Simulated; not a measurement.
**MoS2: Mg on a Mo site**

Aim: put Mg on a Mo site into a supercell of MoS2 (P6_3/mmc host), relax it, and see where its spin, its levels and any extra charge sit.

Program: an electronic-structure code. Level of theory: DFT PBE, scalar-relativistic, plane waves, PAW. These are calculated values, not measurements.

**1. Starting point**

It takes space group P6_3/mmc (No. 194, hexagonal). Conventional cell: a = 3.169 Å, b = 3.169 Å, c = 12.324 Å, α = 90.00°, β = 90.00°, γ = 120.00°. Mo (site symmetry -6m2) is surrounded by 6 S at 2.41 Å. S (site symmetry 3m) is surrounded by 3 Mo at 2.41 Å.

Coordinates:

```
CELL_PARAMETERS angstrom
9.50700 0.00000 0.00000
-4.75350 8.23330 0.00000
0.00000 0.00000 12.32400
ATOMIC_POSITIONS crystal
Mo 0.11111 0.22222 0.25000
Mo 0.11111 0.55556 0.25000
Mo 0.11111 0.88889 0.25000
Mo 0.44444 0.22222 0.25000
Mo 0.44444 0.55556 0.25000
Mo 0.44444 0.88889 0.25000
Mo 0.77778 0.22222 0.25000
Mo 0.77778 0.55556 0.25000
Mo 0.77778 0.88889 0.25000
Mo 0.22222 0.11111 0.75000
Mo 0.22222 0.44444 0.75000
Mo 0.22222 0.77778 0.75000
Mo 0.55556 0.11111 0.75000
Mo 0.55556 0.44444 0.75000
Mo 0.55556 0.77778 0.75000
Mo 0.88889 0.11111 0.75000
Mo 0.88889 0.44444 0.75000
Mo 0.88889 0.77778 0.75000
S 0.11111 0.22222 0.62300
S 0.11111 0.55556 0.62300
S 0.11111 0.88889 0.62300
S 0.44444 0.22222 0.62300
S 0.44444 0.55556 0.62300
S 0.44444 0.88889 0.62300
S 0.77778 0.22222 0.62300
S 0.77778 0.55556 0.62300
S 0.77778 0.88889 0.62300
S 0.22222 0.11111 0.12300
S 0.22222 0.44444 0.12300
S 0.22222 0.77778 0.12300
S 0.55556 0.11111 0.12300
S 0.55556 0.44444 0.12300
S 0.55556 0.77778 0.12300
S 0.88889 0.11111 0.12300
S 0.88889 0.44444 0.12300
S 0.88889 0.77778 0.12300
S 0.11111 0.22222 0.87700
S 0.11111 0.55556 0.87700
S 0.11111 0.88889 0.87700
S 0.44444 0.22222 0.87700
S 0.44444 0.55556 0.87700
S 0.44444 0.88889 0.87700
S 0.77778 0.22222 0.87700
S 0.77778 0.55556 0.87700
S 0.77778 0.88889 0.87700
S 0.22222 0.11111 0.37700
S 0.22222 0.44444 0.37700
S 0.22222 0.77778 0.37700
S 0.55556 0.11111 0.37700
S 0.55556 0.44444 0.37700
S 0.55556 0.77778 0.37700
S 0.88889 0.11111 0.37700
S 0.88889 0.44444 0.37700
S 0.88889 0.77778 0.37700
```

The runs take a perfect supercell of 54 atoms; the defect goes to fractional position (0.111, 0.222, 0.250).

**2. The perfect supercell**

The input, input.yaml:

```yaml
crystal:
  lattice:
    - [9.507, 0.0, 0.0]
    - [-4.7535, 8.233304, 0.0]
    - [0.0, 0.0, 12.324]
  atoms:
    - { symbol: Mo, position: [0.111111, 0.222222, 0.25] }
    - { symbol: Mo, position: [0.111111, 0.555556, 0.25] }
    - { symbol: Mo, position: [0.111111, 0.888889, 0.25] }
    - { symbol: Mo, position: [0.444444, 0.222222, 0.25] }
    - { symbol: Mo, position: [0.444444, 0.555556, 0.25] }
    - { symbol: Mo, position: [0.444444, 0.888889, 0.25] }
    - { symbol: Mo, position: [0.777778, 0.222222, 0.25] }
    - { symbol: Mo, position: [0.777778, 0.555556, 0.25] }
    - { symbol: Mo, position: [0.777778, 0.888889, 0.25] }
    - { symbol: Mo, position: [0.222222, 0.111111, 0.75] }
    - { symbol: Mo, position: [0.222222, 0.444444, 0.75] }
    - { symbol: Mo, position: [0.222222, 0.777778, 0.75] }
    - { symbol: Mo, position: [0.555556, 0.111111, 0.75] }
    - { symbol: Mo, position: [0.555556, 0.444444, 0.75] }
    - { symbol: Mo, position: [0.555556, 0.777778, 0.75] }
    - { symbol: Mo, position: [0.888889, 0.111111, 0.75] }
    - { symbol: Mo, position: [0.888889, 0.444444, 0.75] }
    - { symbol: Mo, position: [0.888889, 0.777778, 0.75] }
    - { symbol: S, position: [0.111111, 0.222222, 0.623] }
    - { symbol: S, position: [0.111111, 0.555556, 0.623] }
    - { symbol: S, position: [0.111111, 0.888889, 0.623] }
    - { symbol: S, position: [0.444444, 0.222222, 0.623] }
    - { symbol: S, position: [0.444444, 0.555556, 0.623] }
    - { symbol: S, position: [0.444444, 0.888889, 0.623] }
    - { symbol: S, position: [0.777778, 0.222222, 0.623] }
    - { symbol: S, position: [0.777778, 0.555556, 0.623] }
    - { symbol: S, position: [0.777778, 0.888889, 0.623] }
    - { symbol: S, position: [0.222222, 0.111111, 0.123] }
    - { symbol: S, position: [0.222222, 0.444444, 0.123] }
    - { symbol: S, position: [0.222222, 0.777778, 0.123] }
    - { symbol: S, position: [0.555556, 0.111111, 0.123] }
    - { symbol: S, position: [0.555556, 0.444444, 0.123] }
    - { symbol: S, position: [0.555556, 0.777778, 0.123] }
    - { symbol: S, position: [0.888889, 0.111111, 0.123] }
    - { symbol: S, position: [0.888889, 0.444444, 0.123] }
    - { symbol: S, position: [0.888889, 0.777778, 0.123] }
    - { symbol: S, position: [0.111111, 0.222222, 0.877] }
    - { symbol: S, position: [0.111111, 0.555556, 0.877] }
    - { symbol: S, position: [0.111111, 0.888889, 0.877] }
    - { symbol: S, position: [0.444444, 0.222222, 0.877] }
    - { symbol: S, position: [0.444444, 0.555556, 0.877] }
    - { symbol: S, position: [0.444444, 0.888889, 0.877] }
    - { symbol: S, position: [0.777778, 0.222222, 0.877] }
    - { symbol: S, position: [0.777778, 0.555556, 0.877] }
    - { symbol: S, position: [0.777778, 0.888889, 0.877] }
    - { symbol: S, position: [0.222222, 0.111111, 0.377] }
    - { symbol: S, position: [0.222222, 0.444444, 0.377] }
    - { symbol: S, position: [0.222222, 0.777778, 0.377] }
    - { symbol: S, position: [0.555556, 0.111111, 0.377] }
    - { symbol: S, position: [0.555556, 0.444444, 0.377] }
    - { symbol: S, position: [0.555556, 0.777778, 0.377] }
    - { symbol: S, position: [0.888889, 0.111111, 0.377] }
    - { symbol: S, position: [0.888889, 0.444444, 0.377] }
    - { symbol: S, position: [0.888889, 0.777778, 0.377] }
basis:
  ecutwfc: 420
  fft_grid_basis: typed
kpoints:
  mp_grid: { grid: [3, 3, 1] }
hamiltonian:
  xc: pbe
  pseudopotentials: { kind: paw }
scf:
  occupations: { method: gaussian, width: 0.05 }
output:
  forces: true
  stress: false
  eigenvalues: true
  bader: false
  write_density: true
  volumetric_format: npy
```

Run with:

```
> dft run input.yaml --threads 8 --pin off --max-ram 16384MiB --backend cpu --events-out ev --progress --plain --runs-dir out
```

What it wrote (excerpt; [...] marks lines left out):

```text
Warning: the atoms were moved onto the symmetric positions of the space group found under crystal.symmetry.tolerance 1.0e-5 (fractional; no operation is sought that the atoms, as they stand in a round, miss by more than twice it, and no atom is moved by as much as it), and the run uses [...]
Warning: RAYON_NUM_THREADS=8 ignored (pool sized by the plan → 8); use --threads N
[...]
Pseudopotentials: kind: paw
Pseudopotential: Mo, paw, valence charge 14, recommended cutoff 420 eV (normal), Mo.paw
Pseudopotential: S, paw, valence charge 6, recommended cutoff 420 eV (normal), S.paw
Functional definition: PBE
[...]
Crystal: 54 atoms, lattice volume = 964.649 Å³
Basis set: ecut = 420 eV, 18809 PW (Γ), exchange–correlation on 128×128×180 points (8 copies of the dense FFT grid, shifted against one another)
[...]
k-points: 3 of 9
[...]
SCF iter   1: F=—  HF=-121729.477566 eV  |F-HF|=—  |Δ(HF+E_count)|=         —  Δρ=5.46e-3  dr2=7.09e-2  ethr=1.77e-3  ⟨swp⟩=6.0  Hψ=3343  notcnv=0
[...]
SCF iter   8: F=-121729.605766 eV  HF=-121729.605766 eV  |F-HF|=1.39e-8  |Δ(HF+E_count)|=   8.44e-8  Δρ=7.89e-7  dr2=2.02e-8  ethr=2.14e-11  ⟨swp⟩=8.0  Hψ=3144  notcnv=0
[...]
SCF converged after 8 iterations
Free energy (F): -121729.605766 eV
[...]
E sigma→0 (E₀):  -121729.605766 eV
Fermi energy:    11.375984 eV
[...]
--- Forces (eV/Å), atoms counted from 1 ---
  atom   1  Mo    -0.00000000     0.00000000     0.00000000
  atom   2  Mo    -0.00000000    -0.00000000     0.00000000
  atom   3  Mo    -0.00000000    -0.00000000     0.00000000
  atom   4  Mo    -0.00000000    -0.00000000     0.00000000
  atom   5  Mo     0.00000000    -0.00000000    -0.00000000
  atom   6  Mo     0.00000000    -0.00000000    -0.00000000
  atom   7  Mo     0.00000000    -0.00000000     0.00000000
  atom   8  Mo    -0.00000000     0.00000000     0.00000000
[...]
--- Band table (eV) ---
[...]
```

It took 6.8 s on 8 threads of Arm Neoverse V2, shared host; peak memory 3.8 GiB.

**3. Relaxing the defect cell**

Atoms within 3.2 Å of the site are nudged at random by about 0.03 Å, and the nearest get small starting moments, so that symmetry and spin can break.

input.yaml, as its differences from that of step 2:

```diff
@@ -6,11 +6,11 @@
   atoms:
-    - { symbol: Mo, position: [0.111111, 0.222222, 0.25] }
-    - { symbol: Mo, position: [0.111111, 0.555556, 0.25] }
-    - { symbol: Mo, position: [0.111111, 0.888889, 0.25] }
-    - { symbol: Mo, position: [0.444444, 0.222222, 0.25] }
-    - { symbol: Mo, position: [0.444444, 0.555556, 0.25] }
+    - { symbol: Mg, position: [0.1111294332, 0.2188220559, 0.2493261511], spin: 0.5 }
+    - { symbol: Mo, position: [0.1103637542, 0.5591716978, 0.2483440894] }
+    - { symbol: Mo, position: [0.1084271596, 0.8873575772, 0.2480712918] }
+    - { symbol: Mo, position: [0.4425657138, 0.2175971814, 0.2465883639] }
+    - { symbol: Mo, position: [0.4522181664, 0.5547405029, 0.2481318896] }
     - { symbol: Mo, position: [0.444444, 0.888889, 0.25] }
-    - { symbol: Mo, position: [0.777778, 0.222222, 0.25] }
+    - { symbol: Mo, position: [0.7822096949, 0.2187681461, 0.249789567] }
     - { symbol: Mo, position: [0.777778, 0.555556, 0.25] }
-    - { symbol: Mo, position: [0.777778, 0.888889, 0.25] }
+    - { symbol: Mo, position: [0.7733929174, 0.8830604289, 0.2512101099] }
     - { symbol: Mo, position: [0.222222, 0.111111, 0.75] }
@@ -33,4 +33,4 @@
     - { symbol: S, position: [0.777778, 0.888889, 0.623] }
-    - { symbol: S, position: [0.222222, 0.111111, 0.123] }
-    - { symbol: S, position: [0.222222, 0.444444, 0.123] }
+    - { symbol: S, position: [0.2195382941, 0.1079415568, 0.1232192175], spin: 0.5 }
+    - { symbol: S, position: [0.2281110188, 0.4481253012, 0.126374352], spin: 0.5 }
     - { symbol: S, position: [0.222222, 0.777778, 0.123] }
@@ -39,3 +39,3 @@
     - { symbol: S, position: [0.555556, 0.777778, 0.123] }
-    - { symbol: S, position: [0.888889, 0.111111, 0.123] }
+    - { symbol: S, position: [0.8916732538, 0.1092764803, 0.1227178375], spin: 0.5 }
     - { symbol: S, position: [0.888889, 0.444444, 0.123] }
@@ -51,4 +51,4 @@
     - { symbol: S, position: [0.777778, 0.888889, 0.877] }
-    - { symbol: S, position: [0.222222, 0.111111, 0.377] }
-    - { symbol: S, position: [0.222222, 0.444444, 0.377] }
+    - { symbol: S, position: [0.221792825, 0.110348234, 0.374613966], spin: 0.5 }
+    - { symbol: S, position: [0.2164752418, 0.4406846858, 0.3726727769], spin: 0.5 }
     - { symbol: S, position: [0.222222, 0.777778, 0.377] }
@@ -57,5 +57,7 @@
     - { symbol: S, position: [0.555556, 0.777778, 0.377] }
-    - { symbol: S, position: [0.888889, 0.111111, 0.377] }
+    - { symbol: S, position: [0.8910515602, 0.1108592007, 0.3811635722], spin: 0.5 }
     - { symbol: S, position: [0.888889, 0.444444, 0.377] }
     - { symbol: S, position: [0.888889, 0.777778, 0.377] }
+magnetization:
+  spin_polarized: true
 basis:
@@ -73,5 +75,10 @@
   stress: false
-  eigenvalues: true
+  eigenvalues: false
   bader: false
-  write_density: true
+  write_density: false
   volumetric_format: npy
+  populations: true
+relax:
+  adjacent_minimum: "off"
+  max_steps: 30
+  f_tol: 0.05
```

Run with:

```
> dft run input.yaml --threads 8 --pin off --max-ram 16384MiB --backend cpu --events-out ev --progress --plain --runs-dir out
```

What it wrote:

```text
settings of this run that can trade accuracy for cost: output.eigenvalues: false. Do not mix this run's numbers with those of runs without the same settings; the input reference describes each key
Warning: RAYON_NUM_THREADS=8 ignored (pool sized by the plan → 8); use --threads N
Engine: dft, aarch64-unknown-linux-gnu
[... 1 set-up line as earlier in the session ...]
Pseudopotential: Mg, paw, valence charge 10, recommended cutoff 420 eV (normal), Mg.paw
[... 3 set-up lines as earlier in the session ...]
  parameter kappa = 0.804
  parameter beta = 0.06672455060314922
  exchange = pbe_x(kappa = kappa, mu = beta*pi^2/3)
  correlation = pbe_c(beta = beta)
Crystal: 54 atoms, lattice volume = 964.649 Å³
Basis set: ecut = 420 eV, 18809 PW (Γ), exchange–correlation on 128×128×180 points (8 copies of the dense FFT grid, shifted against one another)
Bands: 288, of which v1, the nominal top of the filled ones, is band 232 counted from 1 (231 counted from 0)
Symmetry: 1 space group operations
Space group: P1 (ITA 1), of the structure as read, at distance tolerance 9.9e-5 Å
Magnetic group: BNS 1.1 (UNI 1), of the structure as read, at distance tolerance 9.9e-5 Å
k-points: 5 of 9 (time reversal used)
Non-local potential: Mg, projectors of the file, l = 0: 3, l = 1: 2, l = 2: 1
Non-local potential: Mo, projectors of the file, l = 0: 3, l = 1: 2, l = 2: 2, l = 3: 1
Non-local potential: S, projectors of the file, l = 0: 2, l = 1: 2, l = 2: 2
PAW form: soft (Blöchl's): semilocal exchange-correlation on the pseudo side does not see the compensation charge
PAW one-centre angular grid: Mg, 110 points (default); XC on 64 Gauss nodes
PAW one-centre angular grid: Mo, 590 points (default); XC on 64 Gauss nodes
PAW one-centre angular grid: S, 110 points (default); XC on 64 Gauss nodes
Starting moments: Σ|m| = 3.5 μB on 7 of 54 sites
Initial wavefunctions: pseudopotential atomic-orbital guess
Functional: x = pbe(κ = 0.804, μ = 0.2195149727645171), c = pbe(β = 0.06672455060314922)
SCF iter   1: F=—  HF=-118715.311919 eV  |F-HF|=—  |Δ(HF+E_count)|=         —  Δρ=4.72e-2 (↑4.45e-2 ↓4.72e-2)  dr2=1.51e2  dr2_m=7.08e-1  M=0.547 μB ∫|m|=0.918 μB  β_m=0.30  ethr=3.10e-3  ⟨swp⟩=6.0  Hψ=12200  notcnv=0
Mixer restart at iter 1: flushing history
preconditioner: auto → Kerker (q_TF=auto, 2.415 Å⁻¹)  [metal: Δε(μ)=0.029 eV  Ē_g=8.613 eV  σ=0.050 eV  W_gap=0.31  n_scr=224 (ndim 8)  ℏωp=21.4 eV  f_vac=0.001  D(μ)=20.01/eV (n_scr^D=108)]
spin=Collinear: Kerker preconditioning applied to the charge; magnetization (m = ρ↑ − ρ↓) channel mixes plain (no charge-response kernel on spin).
SCF iter   2: F=—  HF=-118698.956838 eV  |F-HF|=—  |Δ(HF+E_count)|=    1.64e1  Δρ=2.70e-2 (↑2.43e-2 ↓2.70e-2)  dr2=4.49e1  dr2_m=3.67e-1  M=0.373 μB ∫|m|=0.680 μB  β_m=0.45  ethr=3.10e-3  ⟨swp⟩=3.0  Hψ=5254  notcnv=0  defer=493
SCF iter   3: F=—  HF=-118694.806437 eV  |F-HF|=—  |Δ(HF+E_count)|=    4.15e0  Δρ=9.70e-3 (↑8.27e-3 ↓9.70e-3)  dr2=1.11e1  dr2_m=5.02e-2  M=0.184 μB ∫|m|=0.432 μB  β_m=0.73  ethr=3.10e-3  ⟨swp⟩=3.8  Hψ=5577  notcnv=0  defer=496
SCF iter   4: F=—  HF=-118693.695196 eV  |F-HF|=—  |Δ(HF+E_count)|=    1.11e0  Δρ=6.58e-3 (↑6.35e-3 ↓6.58e-3)  dr2=3.82e0  dr2_m=9.44e-4  M=0.156 μB ∫|m|=0.245 μB  β_m=0.64  ethr=2.40e-3  ⟨swp⟩=2.8  Hψ=3844  notcnv=0  defer=490
SCF iter   5: F=—  HF=-118693.032170 eV  |F-HF|=—  |Δ(HF+E_count)|=   6.63e-1  Δρ=3.04e-3 (↑3.04e-3 ↓2.98e-3)  dr2=1.48e0  dr2_m=1.52e-3  M=0.095 μB ∫|m|=0.163 μB  β_m=0.66  ethr=8.24e-4  ⟨swp⟩=3.4  Hψ=3993  notcnv=0  defer=488
SCF iter   6: F=—  HF=-118693.100594 eV  |F-HF|=—  |Δ(HF+E_count)|=   6.84e-2  Δρ=2.76e-3 (↑2.75e-3 ↓2.76e-3)  dr2=8.50e-1  dr2_m=3.37e-4  M=0.090 μB ∫|m|=0.147 μB  β_m=0.69  ethr=3.20e-4  ⟨swp⟩=3.0  Hψ=3999  notcnv=0  defer=488
[... 137 lines left out ...]
    - { symbol: S, position: [0.7777966353373063, 0.8885149686391088, 0.6231202241919594] }
    - { symbol: S, position: [0.22860395550366147, 0.10446417693116065, 0.12145024118747899] }
    - { symbol: S, position: [0.2287189973249422, 0.45675196033215965, 0.12141896646353233] }
    - { symbol: S, position: [0.22361042973509895, 0.7780422952289894, 0.12246828891326994] }
    - { symbol: S, position: [0.5549346870939424, 0.10937759015098278, 0.12247998446525672] }
    - { symbol: S, position: [0.5540944081138215, 0.44323141906992874, 0.12398278676716508] }
    - { symbol: S, position: [0.5551803858666149, 0.7780997610482061, 0.1224471968716668] }
    - { symbol: S, position: [0.8763265447024292, 0.10441348450501826, 0.12149881505084309] }
    - { symbol: S, position: [0.8899326483598656, 0.4431177810246456, 0.1241044778209864] }
    - { symbol: S, position: [0.8897251033260272, 0.7786625561652816, 0.1240706901159948] }
    - { symbol: S, position: [0.1111751648657454, 0.22188750363784185, 0.8763837533381308] }
    - { symbol: S, position: [0.11120777484448593, 0.5551883478770008, 0.8763764013124666] }
    - { symbol: S, position: [0.1111850702865963, 0.8885318799265252, 0.8763920116307647] }
    - { symbol: S, position: [0.44450262985132577, 0.2218489112342428, 0.8763812699500471] }
    - { symbol: S, position: [0.4444907643641449, 0.5552073811449364, 0.876384087359708] }
    - { symbol: S, position: [0.44449673203886875, 0.8884973115518059, 0.8763442624339872] }
    - { symbol: S, position: [0.7778514609173113, 0.22182829350929856, 0.8763726003013164] }
    - { symbol: S, position: [0.7778582141885837, 0.5551960340656314, 0.8762943729291007] }
    - { symbol: S, position: [0.7778389347647005, 0.8885504407617554, 0.8763758555023777] }
    - { symbol: S, position: [0.2285819432281721, 0.10448084137284315, 0.3784079721687891] }
    - { symbol: S, position: [0.2287844978266747, 0.456705731909266, 0.37838862699178416] }
    - { symbol: S, position: [0.22353275764671035, 0.778044641451361, 0.3774558312602814] }
    - { symbol: S, position: [0.5548951559713632, 0.10945617115114545, 0.3774454718551241] }
    - { symbol: S, position: [0.55400271560669, 0.4432021502261694, 0.3758350755104362] }
    - { symbol: S, position: [0.555137583280001, 0.7779411783604995, 0.37744498190959674] }
    - { symbol: S, position: [0.8761636325054567, 0.10428101490939613, 0.37846559365964866] }
    - { symbol: S, position: [0.8898743188755114, 0.4430914550613857, 0.3758354192257667] }
    - { symbol: S, position: [0.8896761192162372, 0.7786593396545343, 0.3758556440718212] }
--- Löwdin populations: 54 sites ---
  site symbol       q [e]    m [muB]
     0     Mg      8.5194     0.0013
     1     Mo     13.6590     0.1883
     2     Mo     13.6610     0.1779
     3     Mo     13.6604     0.1769
     4     Mo     13.6594     0.1867
     5     Mo     13.6910     0.0181
     6     Mo     13.6594     0.1829
     7     Mo     13.6774     0.0114
     8     Mo     13.6605     0.1826
     9     Mo     13.6778     0.0005
    10     Mo     13.6779     0.0006
    11     Mo     13.6794     0.0045
    12     Mo     13.6794     0.0044
    13     Mo     13.6773     0.0044
    14     Mo     13.6795     0.0045
    15     Mo     13.6778     0.0005
    16     Mo     13.6773     0.0044
    17     Mo     13.6773     0.0044
    18      S      6.0496     0.0018
    19      S      6.0533     0.0006
    20      S      6.0533     0.0006
    21      S      6.0533     0.0006
    22      S      6.0531     0.0006
    23      S      6.0580     0.0011
    24      S      6.0532     0.0006
    25      S      6.0603     0.0007
    26      S      6.0532     0.0006
    27      S      6.3001     0.0434
    28      S      6.3002     0.0395
    29      S      6.0291     0.0064
    30      S      6.0292     0.0061
    31      S      6.0712     0.0068
    32      S      6.0293     0.0065
    33      S      6.3008     0.0417
    34      S      6.0717     0.0064
    35      S      6.0703     0.0070
    36      S      6.0495     0.0017
    37      S      6.0531     0.0006
    38      S      6.0533     0.0006
    39      S      6.0532     0.0006
    40      S      6.0532     0.0006
    41      S      6.0581     0.0011
    42      S      6.0532     0.0006
    43      S      6.0603     0.0007
    44      S      6.0532     0.0006
    45      S      6.3004     0.0433
    46      S      6.3003     0.0393
    47      S      6.0292     0.0064
    48      S      6.0292     0.0061
    49      S      6.0710     0.0068
    50      S      6.0293     0.0065
    51      S      6.3004     0.0415
    52      S      6.0718     0.0064
    53      S      6.0704     0.0071
  spilling = 0.007910 (of n_electrons = 464.000000)
settings of this run that can trade accuracy for cost: output.eigenvalues: false. Do not mix this run's numbers with those of runs without the same settings; the input reference describes each key
```

Run time: 7.2 min. Hardware: 8 threads of Arm Neoverse V2, shared host; peak memory 9 GiB.

```tsv
step	energy from step 1 (eV)	largest force component (eV/Å)
1	0.000	1.531
2	-0.386	0.803
3	-0.609	0.137
4	-0.617	0.029
```

[end of part 1 of 3]
